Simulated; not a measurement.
# C: a γ-surface, part 3 of 4

The task, for C: map the stacking-fault energy over a (1 -1 0) plane.

DFT LDA, scalar-relativistic, plane waves, PAW.

## 18. Point p = 0.333, q = 0.167

The input, input.yaml:

```yaml
crystal:
  lattice:
    - [-2.1172982845, -1.222434047, 0.0115975242]
    - [1.391669092, 0.0, -3.337301926]
    - [4.4864045153, -8.9645163448, 2.7501582072]
  atoms:
    - { symbol: C, position: [0.8110382526, 0.1554140521, 0.0666766019] }
    - { symbol: C, position: [0.344371586, 0.3220807188, 0.2666766019] }
    - { symbol: C, position: [-0.1222950807, 0.4887473854, 0.4666766019] }
    - { symbol: C, position: [0.4110382526, 0.6554140521, 0.6666766019] }
    - { symbol: C, position: [-0.055628414, 0.8220807188, 0.8666766019] }
    - { symbol: C, position: [0.455628414, -0.1220807188, 0.9333233981] }
    - { symbol: C, position: [0.3222950807, 0.2112526145, 0.1333233981] }
    - { symbol: C, position: [0.855628414, 0.3779192812, 0.3333233981] }
    - { symbol: C, position: [0.3889617474, 0.5445859479, 0.5333233981] }
    - { symbol: C, position: [-0.0777049193, 0.7112526146, 0.7333233981] }
basis:
  ecutwfc: 420
kpoints:
  mp_grid: { grid: [11, 8, 3] }
hamiltonian:
  xc: lda
scf:
  occupations: { method: gaussian, width: 0.05 }
output:
  forces: true
  stress: true
  eigenvalues: true
```

The run is started by

```console
$ dft run input.yaml --threads 2 --pin off --max-ram 5120MiB --backend cpu --events-out ev --progress --plain --runs-dir out
```

The program printed, shortened:

```text
[...]
SCF converged after 6 iterations
Free energy (F): -2427.124144 eV
[...]
E sigma→0 (E₀):  -2427.123821 eV
Entropy (-TS):   -0.000646 eV (-0.065 meV/atom)
Fermi energy:    6.909117 eV
[...]
--- Forces (eV/Å), atoms counted from 1 ---
  atom   1  C      3.53895068     4.07169416     2.39578193
  atom   2  C      0.60777541    -0.07421736    -0.39928816
  atom   3  C      0.09398812    -0.05949157     0.04513798
[...]
  atom   5  C      0.64825371    -0.25879741     0.20040174
  atom   6  C     -3.53895068    -4.07169416    -2.39578193
  atom   7  C     -0.64825371     0.25879741    -0.20040174
  atom   8  C     -0.09208720     0.08829316     0.02340371
[...]
--- Stress (GPa, compression-positive) ---
       10.582773      -9.182652      -3.918662
       -9.182652     -19.827369      -5.030047
       -3.918662      -5.030046      -1.603305
  P = ⅓ Tr σ = -3.6160 GPa (-36.160 kbar)
--- Band table (eV; the first three rows and the last of 133) ---
[...]
```

It took 21 s on 2 threads of Intel Xeon at 2.50GHz (Skylake/Cascade Lake), shared host; peak memory 0.52 GiB.

## 19. At p = 0.333, q = 0.500

The input, input.yaml:

```yaml
crystal:
  lattice:
    - [-2.1172982845, -1.222434047, 0.0115975242]
    - [1.391669092, 0.0, -3.337301926]
    - [4.9502942127, -8.9645163448, 1.6377242319]
  atoms:
    - { symbol: C, position: [0.8110382526, 0.1331885182, 0.0666766019] }
    - { symbol: C, position: [0.344371586, 0.2331885182, 0.2666766019] }
    - { symbol: C, position: [-0.1222950807, 0.3331885181, 0.4666766019] }
    - { symbol: C, position: [0.4110382526, 0.4331885182, 0.6666766019] }
    - { symbol: C, position: [-0.055628414, 0.5331885182, 0.8666766019] }
    - { symbol: C, position: [0.455628414, -0.4331885182, 0.9333233981] }
    - { symbol: C, position: [0.3222950807, 0.1668114818, 0.1333233981] }
    - { symbol: C, position: [0.855628414, 0.2668114818, 0.3333233981] }
    - { symbol: C, position: [0.3889617474, 0.3668114818, 0.5333233981] }
    - { symbol: C, position: [-0.0777049193, 0.4668114818, 0.7333233981] }
basis:
  ecutwfc: 420
kpoints:
  mp_grid: { grid: [11, 8, 3] }
hamiltonian:
  xc: lda
scf:
  occupations: { method: gaussian, width: 0.05 }
output:
  forces: true
  stress: true
  eigenvalues: true
```

The run is started by

```console
$ dft run input.yaml --threads 2 --pin off --max-ram 5120MiB --backend cpu --events-out ev --progress --plain --runs-dir out
```

The program printed, shortened:

```text
[...]
SCF converged after 6 iterations
Free energy (F): -2424.421851 eV
[...]
E sigma→0 (E₀):  -2424.421416 eV
Entropy (-TS):   -0.000870 eV (-0.087 meV/atom)
Fermi energy:    6.807400 eV
[...]
--- Forces (eV/Å), atoms counted from 1 ---
  atom   1  C     -0.88364038    -0.75380834     1.68034561
  atom   2  C      0.04681345    -0.35575033    -0.08600390
  atom   3  C     -0.05818436     0.09754652    -0.01156661
[...]
  atom   5  C      0.46166199    -0.67130330    -0.38572563
  atom   6  C      0.88364038     0.75380834    -1.68034561
  atom   7  C     -0.46166199     0.67130330     0.38572563
  atom   8  C      0.03034633    -0.06462588    -0.00682843
[...]
--- Stress (GPa, compression-positive) ---
       -4.374891       2.388509      -2.502188
        2.388508       1.716426      -8.905866
       -2.502185      -8.905865      -4.271555
  P = ⅓ Tr σ = -2.3100 GPa (-23.100 kbar)
--- Band table (eV; the first three rows and the last of 133) ---
[...]
```

Wall time 23 s (2 threads of Intel Xeon at 2.50GHz (Skylake/Cascade Lake), shared host); peak memory 0.52 GiB.

## 20. Point p = 0.333, q = 0.833

The input, input.yaml:

```yaml
crystal:
  lattice:
    - [-2.1172982845, -1.222434047, 0.0115975242]
    - [1.391669092, 0.0, -3.337301926]
    - [5.41418391, -8.9645163448, 0.5252902566]
  atoms:
    - { symbol: C, position: [0.8110382526, 0.1109629842, 0.0666766019] }
    - { symbol: C, position: [0.344371586, 0.1442963175, 0.2666766019] }
    - { symbol: C, position: [-0.1222950807, 0.1776296508, 0.4666766019] }
    - { symbol: C, position: [0.4110382526, 0.2109629842, 0.6666766019] }
    - { symbol: C, position: [-0.055628414, 0.2442963175, 0.8666766019] }
    - { symbol: C, position: [0.455628414, -0.7442963175, 0.9333233981] }
    - { symbol: C, position: [0.3222950807, 0.1223703492, 0.1333233981] }
    - { symbol: C, position: [0.855628414, 0.1557036825, 0.3333233981] }
    - { symbol: C, position: [0.3889617474, 0.1890370158, 0.5333233981] }
    - { symbol: C, position: [-0.0777049193, 0.2223703492, 0.7333233981] }
basis:
  ecutwfc: 420
kpoints:
  mp_grid: { grid: [11, 8, 3] }
hamiltonian:
  xc: lda
scf:
  occupations: { method: gaussian, width: 0.05 }
output:
  forces: true
  stress: true
  eigenvalues: true
```

The run is started by

```console
$ dft run input.yaml --threads 2 --pin off --max-ram 5120MiB --backend cpu --events-out ev --progress --plain --runs-dir out
```

The program printed, shortened:

```text
[...]
SCF converged after 8 iterations
Free energy (F): -2424.140699 eV
[...]
E sigma→0 (E₀):  -2424.140099 eV
Entropy (-TS):   -0.001199 eV (-0.120 meV/atom)
Fermi energy:    6.818628 eV
[...]
--- Forces (eV/Å), atoms counted from 1 ---
  atom   1  C      7.06503183     1.49998490    -0.74441806
  atom   2  C      0.95686622    -0.24339244     0.38607083
  atom   3  C      0.11447308    -0.08591581    -0.05009933
[...]
  atom   5  C     -0.62512015     1.39472466    -0.75667707
  atom   6  C     -7.06503183    -1.49998490     0.74441806
  atom   7  C      0.62512015    -1.39472466     0.75667707
  atom   8  C     -0.06895802     0.10910462    -0.07256815
[...]
--- Stress (GPa, compression-positive) ---
       19.388000     -24.950280       8.830336
      -24.950279      -8.060405      -0.102292
        8.830336      -0.102291      -0.142038
  P = ⅓ Tr σ = 3.7285 GPa (37.285 kbar)
--- Band table (eV; the first three rows and the last of 133) ---
[...]
```

It took 26 s on 2 threads of Intel Xeon at 2.50GHz (Skylake/Cascade Lake), shared host; peak memory 0.52 GiB.

## 21. At p = 0.500, q = 0.000

The input, input.yaml:

```yaml
crystal:
  lattice:
    - [-2.1172982845, -1.222434047, 0.0115975242]
    - [1.391669092, 0.0, -3.337301926]
    - [3.9015766192, -9.1682553526, 3.3083081156]
  atoms:
    - { symbol: C, position: [0.7999254856, 0.1665268191, 0.0666766019] }
    - { symbol: C, position: [0.2999254856, 0.3665268191, 0.2666766019] }
    - { symbol: C, position: [-0.2000745144, 0.5665268191, 0.4666766019] }
    - { symbol: C, position: [0.2999254856, 0.7665268191, 0.6666766019] }
    - { symbol: C, position: [-0.2000745144, 0.9665268191, 0.8666766019] }
    - { symbol: C, position: [0.3000745143, 0.0334731809, 0.9333233981] }
    - { symbol: C, position: [0.3000745143, 0.2334731809, 0.1333233981] }
    - { symbol: C, position: [0.8000745143, 0.4334731809, 0.3333233981] }
    - { symbol: C, position: [0.3000745143, 0.6334731809, 0.5333233981] }
    - { symbol: C, position: [-0.1999254857, 0.8334731809, 0.7333233981] }
basis:
  ecutwfc: 420
kpoints:
  mp_grid: { grid: [11, 8, 3] }
hamiltonian:
  xc: lda
scf:
  occupations: { method: gaussian, width: 0.05 }
output:
  forces: true
  stress: true
  eigenvalues: true
```

The run is started by

```console
$ dft run input.yaml --threads 2 --pin off --max-ram 5120MiB --backend cpu --events-out ev --progress --plain --runs-dir out
```

The program printed, shortened:

```text
[...]
SCF converged after 9 iterations
Free energy (F): -2423.543085 eV
[...]
E sigma→0 (E₀):  -2423.540643 eV
Entropy (-TS):   -0.004885 eV (-0.488 meV/atom)
Fermi energy:    6.581388 eV
[...]
--- Forces (eV/Å), atoms counted from 1 ---
  atom   1  C      1.42923682    -2.47895159    -0.09402564
  atom   2  C      0.44809785    -0.75690387    -0.03422116
  atom   3  C      0.09930710    -0.15061736    -0.00166619
[...]
  atom   5  C     -0.91583911     1.60163435     0.03665821
  atom   6  C     -1.42923682     2.47895159     0.09402564
  atom   7  C      0.91583911    -1.60163435    -0.03665821
  atom   8  C     -0.10243213     0.15655132     0.00725593
[...]
--- Stress (GPa, compression-positive) ---
       -2.803712     -17.309385      -0.283636
      -17.309385      17.526605       0.550411
       -0.283637       0.550411      -0.803803
  P = ⅓ Tr σ = 4.6397 GPa (46.397 kbar)
--- Band table (eV; the first three rows and the last of 133) ---
[...]
```

Run time: 26 s. Hardware: 2 threads of Intel Xeon at 2.50GHz (Skylake/Cascade Lake), shared host; peak memory 0.52 GiB.

## 22. Point p = 0.500, q = 0.333

The input, input.yaml:

```yaml
crystal:
  lattice:
    - [-2.1172982845, -1.222434047, 0.0115975242]
    - [1.391669092, 0.0, -3.337301926]
    - [4.3654663166, -9.1682553526, 2.1958741403]
  atoms:
    - { symbol: C, position: [0.7999254856, 0.1443012851, 0.0666766019] }
    - { symbol: C, position: [0.2999254856, 0.2776346185, 0.2666766019] }
    - { symbol: C, position: [-0.2000745144, 0.4109679518, 0.4666766019] }
    - { symbol: C, position: [0.2999254856, 0.5443012851, 0.6666766019] }
    - { symbol: C, position: [-0.2000745144, 0.6776346185, 0.8666766019] }
    - { symbol: C, position: [0.3000745143, -0.2776346185, 0.9333233981] }
    - { symbol: C, position: [0.3000745143, 0.1890320482, 0.1333233981] }
    - { symbol: C, position: [0.8000745143, 0.3223653815, 0.3333233981] }
    - { symbol: C, position: [0.3000745143, 0.4556987149, 0.5333233981] }
    - { symbol: C, position: [-0.1999254857, 0.5890320482, 0.7333233981] }
basis:
  ecutwfc: 420
kpoints:
  mp_grid: { grid: [11, 8, 3] }
hamiltonian:
  xc: lda
scf:
  occupations: { method: gaussian, width: 0.05 }
output:
  forces: true
  stress: true
  eigenvalues: true
```

The run is started by

```console
$ dft run input.yaml --threads 2 --pin off --max-ram 5120MiB --backend cpu --events-out ev --progress --plain --runs-dir out
```

The program printed, shortened:

```text
Warning: RAYON_NUM_THREADS=2 ignored (pool sized by the plan → 2); use --threads N
[...]
[... 3 set-up lines as earlier in the session ...]
[...]
Crystal: 10 atoms, lattice volume = 86.181 Å³
Basis set: ecut = 420 eV, 1667 PW (Γ)
Bands: 30, of which v1, the nominal top of the filled ones, is band 20 counted from 1 (19 counted from 0)
[... 1 set-up line as earlier in the session ...]
[...]
  atom   5  C      0.65347593    -0.59937041    -0.30979068
  atom   6  C     -2.04725905    -1.30213499    -1.21218762
  atom   7  C     -0.65347593     0.59937041     0.30979068
  atom   8  C      0.01981420    -0.03277356     0.02932817
[...]
--- Stress (GPa, compression-positive) ---
        5.121666      -5.213593      -6.021084
       -5.213592     -10.871425      -5.925289
       -6.021084      -5.925289      -5.553001
  P = ⅓ Tr σ = -3.7676 GPa (-37.676 kbar)
--- Band table (eV; the first three rows and the last of 133) ---
[... band rows left out ...]
[...]
```

Run time: 20 s. Hardware: 2 threads of Intel Xeon at 2.50GHz (Skylake/Cascade Lake), shared host; peak memory 0.52 GiB.

## 23. Point p = 0.500, q = 0.667

The input, input.yaml:

```yaml
crystal:
  lattice:
    - [-2.1172982845, -1.222434047, 0.0115975242]
    - [1.391669092, 0.0, -3.337301926]
    - [4.8293560139, -9.1682553526, 1.0834401649]
  atoms:
    - { symbol: C, position: [0.7999254856, 0.1220757512, 0.0666766019] }
    - { symbol: C, position: [0.2999254856, 0.1887424178, 0.2666766019] }
    - { symbol: C, position: [-0.2000745144, 0.2554090845, 0.4666766019] }
    - { symbol: C, position: [0.2999254856, 0.3220757512, 0.6666766019] }
    - { symbol: C, position: [-0.2000745144, 0.3887424178, 0.8666766019] }
    - { symbol: C, position: [0.3000745143, -0.5887424178, 0.9333233981] }
    - { symbol: C, position: [0.3000745143, 0.1445909155, 0.1333233981] }
    - { symbol: C, position: [0.8000745143, 0.2112575822, 0.3333233981] }
    - { symbol: C, position: [0.3000745143, 0.2779242488, 0.5333233981] }
    - { symbol: C, position: [-0.1999254857, 0.3445909155, 0.7333233981] }
basis:
  ecutwfc: 420
kpoints:
  mp_grid: { grid: [11, 8, 3] }
hamiltonian:
  xc: lda
scf:
  occupations: { method: gaussian, width: 0.05 }
output:
  forces: true
  stress: true
  eigenvalues: true
```

The run is started by

```console
$ dft run input.yaml --threads 2 --pin off --max-ram 5120MiB --backend cpu --events-out ev --progress --plain --runs-dir out
```

The program printed, shortened:

```text
[...]
SCF converged after 8 iterations
Free energy (F): -2425.008422 eV
[...]
E sigma→0 (E₀):  -2425.008073 eV
Entropy (-TS):   -0.000698 eV (-0.070 meV/atom)
Fermi energy:    6.678326 eV
[...]
--- Forces (eV/Å), atoms counted from 1 ---
  atom   1  C     -4.03228156    -3.04699779    -2.41455809
  atom   2  C     -0.23598043    -0.59722317     0.69669369
  atom   3  C     -0.01430709    -0.02826811    -0.10139572
[...]
  atom   5  C     -0.43080714     0.18908528    -0.85526180
  atom   6  C      4.03228156     3.04699779     2.41455809
  atom   7  C      0.43080714    -0.18908528     0.85526180
  atom   8  C     -0.00209922     0.01549567    -0.06838526
[...]
--- Stress (GPa, compression-positive) ---
      -14.546510       2.776317      -7.791932
        2.776317      18.237446      -9.237864
       -7.791932      -9.237864      -3.135484
  P = ⅓ Tr σ = 0.1852 GPa (1.852 kbar)
--- Band table (eV; the first three rows and the last of 133) ---
[...]
```

Run time: 26 s. Hardware: 2 threads of Intel Xeon at 2.50GHz (Skylake/Cascade Lake), shared host; peak memory 0.52 GiB.

## 24. p = 0.667, q = 0.167

The input, input.yaml:

```yaml
crystal:
  lattice:
    - [-2.1172982845, -1.222434047, 0.0115975242]
    - [1.391669092, 0.0, -3.337301926]
    - [3.7806384205, -9.3719943604, 2.7540240486]
  atoms:
    - { symbol: C, position: [0.7888127187, 0.1554140521, 0.0666766019] }
    - { symbol: C, position: [0.2554793853, 0.3220807188, 0.2666766019] }
    - { symbol: C, position: [-0.277853948, 0.4887473855, 0.4666766019] }
    - { symbol: C, position: [0.1888127187, 0.6554140521, 0.6666766019] }
    - { symbol: C, position: [-0.3445206147, 0.8220807188, 0.8666766019] }
    - { symbol: C, position: [0.1445206147, -0.1220807188, 0.9333233981] }
    - { symbol: C, position: [0.277853948, 0.2112526145, 0.1333233981] }
    - { symbol: C, position: [0.7445206147, 0.3779192812, 0.3333233981] }
    - { symbol: C, position: [0.2111872813, 0.5445859479, 0.5333233981] }
    - { symbol: C, position: [-0.322146052, 0.7112526146, 0.7333233981] }
basis:
  ecutwfc: 420
kpoints:
  mp_grid: { grid: [11, 8, 3] }
hamiltonian:
  xc: lda
scf:
  occupations: { method: gaussian, width: 0.05 }
output:
  forces: true
  stress: true
  eigenvalues: true
```

The run is started by

```console
$ dft run input.yaml --threads 2 --pin off --max-ram 5120MiB --backend cpu --events-out ev --progress --plain --runs-dir out
```

The program printed, shortened:

```text
Warning: RAYON_NUM_THREADS=2 ignored (pool sized by the plan → 2); use --threads N
[...]
[... 3 set-up lines as earlier in the session ...]
[...]
Crystal: 10 atoms, lattice volume = 86.181 Å³
Basis set: ecut = 420 eV, 1661 PW (Γ)
Bands: 30, of which v1, the nominal top of the filled ones, is band 20 counted from 1 (19 counted from 0)
[... 1 set-up line as earlier in the session ...]
[...]
  atom   5  C     -0.23312671    -0.16532546     0.13575735
  atom   6  C      3.75323346     3.00046934    -0.53362313
  atom   7  C      0.23312671     0.16532546    -0.13575735
  atom   8  C     -0.05073800     0.12975120     0.04266845
[...]
--- Stress (GPa, compression-positive) ---
      -19.926967       1.381483       4.087991
        1.381481      19.651571       4.266920
        4.087991       4.266918      -1.981789
  P = ⅓ Tr σ = -0.7524 GPa (-7.524 kbar)
--- Band table (eV; the first three rows and the last of 133) ---
[... band rows left out ...]
[...]
```

Run time: 21 s. Hardware: 2 threads of Intel Xeon at 2.50GHz (Skylake/Cascade Lake), shared host; peak memory 0.52 GiB.

## 25. Point p = 0.667, q = 0.500

The input, input.yaml:

```yaml
crystal:
  lattice:
    - [-2.1172982845, -1.222434047, 0.0115975242]
    - [1.391669092, 0.0, -3.337301926]
    - [4.2445281178, -9.3719943604, 1.6415900733]
  atoms:
    - { symbol: C, position: [0.7888127187, 0.1331885182, 0.0666766019] }
    - { symbol: C, position: [0.2554793853, 0.2331885182, 0.2666766019] }
    - { symbol: C, position: [-0.277853948, 0.3331885182, 0.4666766019] }
    - { symbol: C, position: [0.1888127187, 0.4331885182, 0.6666766019] }
    - { symbol: C, position: [-0.3445206147, 0.5331885182, 0.8666766019] }
    - { symbol: C, position: [0.1445206147, -0.4331885182, 0.9333233981] }
    - { symbol: C, position: [0.277853948, 0.1668114818, 0.1333233981] }
    - { symbol: C, position: [0.7445206147, 0.2668114818, 0.3333233981] }
    - { symbol: C, position: [0.2111872813, 0.3668114819, 0.5333233981] }
    - { symbol: C, position: [-0.322146052, 0.4668114818, 0.7333233981] }
basis:
  ecutwfc: 420
kpoints:
  mp_grid: { grid: [11, 8, 3] }
hamiltonian:
  xc: lda
scf:
  occupations: { method: gaussian, width: 0.05 }
output:
  forces: true
  stress: true
  eigenvalues: true
```

The run is started by

```console
$ dft run input.yaml --threads 2 --pin off --max-ram 5120MiB --backend cpu --events-out ev --progress --plain --runs-dir out
```

The program printed, shortened:

```text
[...]
SCF converged after 8 iterations
Free energy (F): -2425.360677 eV
[...]
E sigma→0 (E₀):  -2425.360043 eV
Entropy (-TS):   -0.001269 eV (-0.127 meV/atom)
Fermi energy:    6.644337 eV
[...]
--- Forces (eV/Å), atoms counted from 1 ---
  atom   1  C     -0.30971507    -0.31685079    -3.66299582
  atom   2  C     -0.00405932    -0.10729977     0.47420356
  atom   3  C     -0.09346965     0.11807007    -0.07549053
[...]
  atom   5  C      0.16894059    -0.38582007    -0.47943178
  atom   6  C      0.30971507     0.31685079     3.66299582
  atom   7  C     -0.16894059     0.38582007     0.47943178
  atom   8  C      0.08556985    -0.10235278     0.01027051
[...]
--- Stress (GPa, compression-positive) ---
        0.722789       1.090112      -4.042031
        1.090112       0.154542      -1.371172
       -4.042031      -1.371172     -10.336558
  P = ⅓ Tr σ = -3.1531 GPa (-31.531 kbar)
--- Band table (eV; the first three rows and the last of 133) ---
[...]
```

Run time: 22 s. Hardware: 2 threads of Intel Xeon at 2.50GHz (Skylake/Cascade Lake), shared host; peak memory 0.52 GiB.

## 26. p = 0.667, q = 0.833

The input, input.yaml:

```yaml
crystal:
  lattice:
    - [-2.1172982845, -1.222434047, 0.0115975242]
    - [1.391669092, 0.0, -3.337301926]
    - [4.7084178152, -9.3719943604, 0.529156098]
  atoms:
    - { symbol: C, position: [0.7888127187, 0.1109629842, 0.0666766019] }
    - { symbol: C, position: [0.2554793853, 0.1442963175, 0.2666766019] }
    - { symbol: C, position: [-0.277853948, 0.1776296508, 0.4666766019] }
    - { symbol: C, position: [0.1888127187, 0.2109629842, 0.6666766019] }
    - { symbol: C, position: [-0.3445206147, 0.2442963175, 0.8666766019] }
    - { symbol: C, position: [0.1445206147, -0.7442963175, 0.9333233981] }
    - { symbol: C, position: [0.277853948, 0.1223703491, 0.1333233981] }
    - { symbol: C, position: [0.7445206147, 0.1557036825, 0.3333233981] }
    - { symbol: C, position: [0.2111872813, 0.1890370158, 0.5333233981] }
    - { symbol: C, position: [-0.322146052, 0.2223703492, 0.7333233981] }
basis:
  ecutwfc: 420
kpoints:
  mp_grid: { grid: [11, 8, 3] }
hamiltonian:
  xc: lda
scf:
  occupations: { method: gaussian, width: 0.05 }
output:
  forces: true
  stress: true
  eigenvalues: true
```

The run is started by

```console
$ dft run input.yaml --threads 2 --pin off --max-ram 5120MiB --backend cpu --events-out ev --progress --plain --runs-dir out
```

The program printed, shortened:

```text
[...]
SCF converged after 6 iterations
Free energy (F): -2427.247138 eV
[...]
E sigma→0 (E₀):  -2427.247071 eV
Entropy (-TS):   -0.000133 eV (-0.013 meV/atom)
Fermi energy:    6.995819 eV
[...]
--- Forces (eV/Å), atoms counted from 1 ---
  atom   1  C     -5.16285490    -3.46689355    -2.45794574
  atom   2  C     -0.44673866    -0.52527038     0.46895830
  atom   3  C     -0.04650387    -0.06425126    -0.05066066
[...]
  atom   6  C      5.16285490     3.46689355     2.45794574
  atom   7  C      0.74369134    -0.67614596     0.82974113
  atom   8  C      0.03414504     0.03691196    -0.05292786
[...]
--- Stress (GPa, compression-positive) ---
      -18.312776       4.861690      -4.878768
        4.861690      23.280285      -4.848806
       -4.878769      -4.848806      -1.611484
  P = ⅓ Tr σ = 1.1187 GPa (11.187 kbar)
--- Band table (eV; the first three rows and the last of 133) ---
[... band rows left out ...]
[...]
```

Wall time 21 s (2 threads of Intel Xeon at 2.50GHz (Skylake/Cascade Lake), shared host); peak memory 0.53 GiB.

(Part 3 of 4 ends here.)
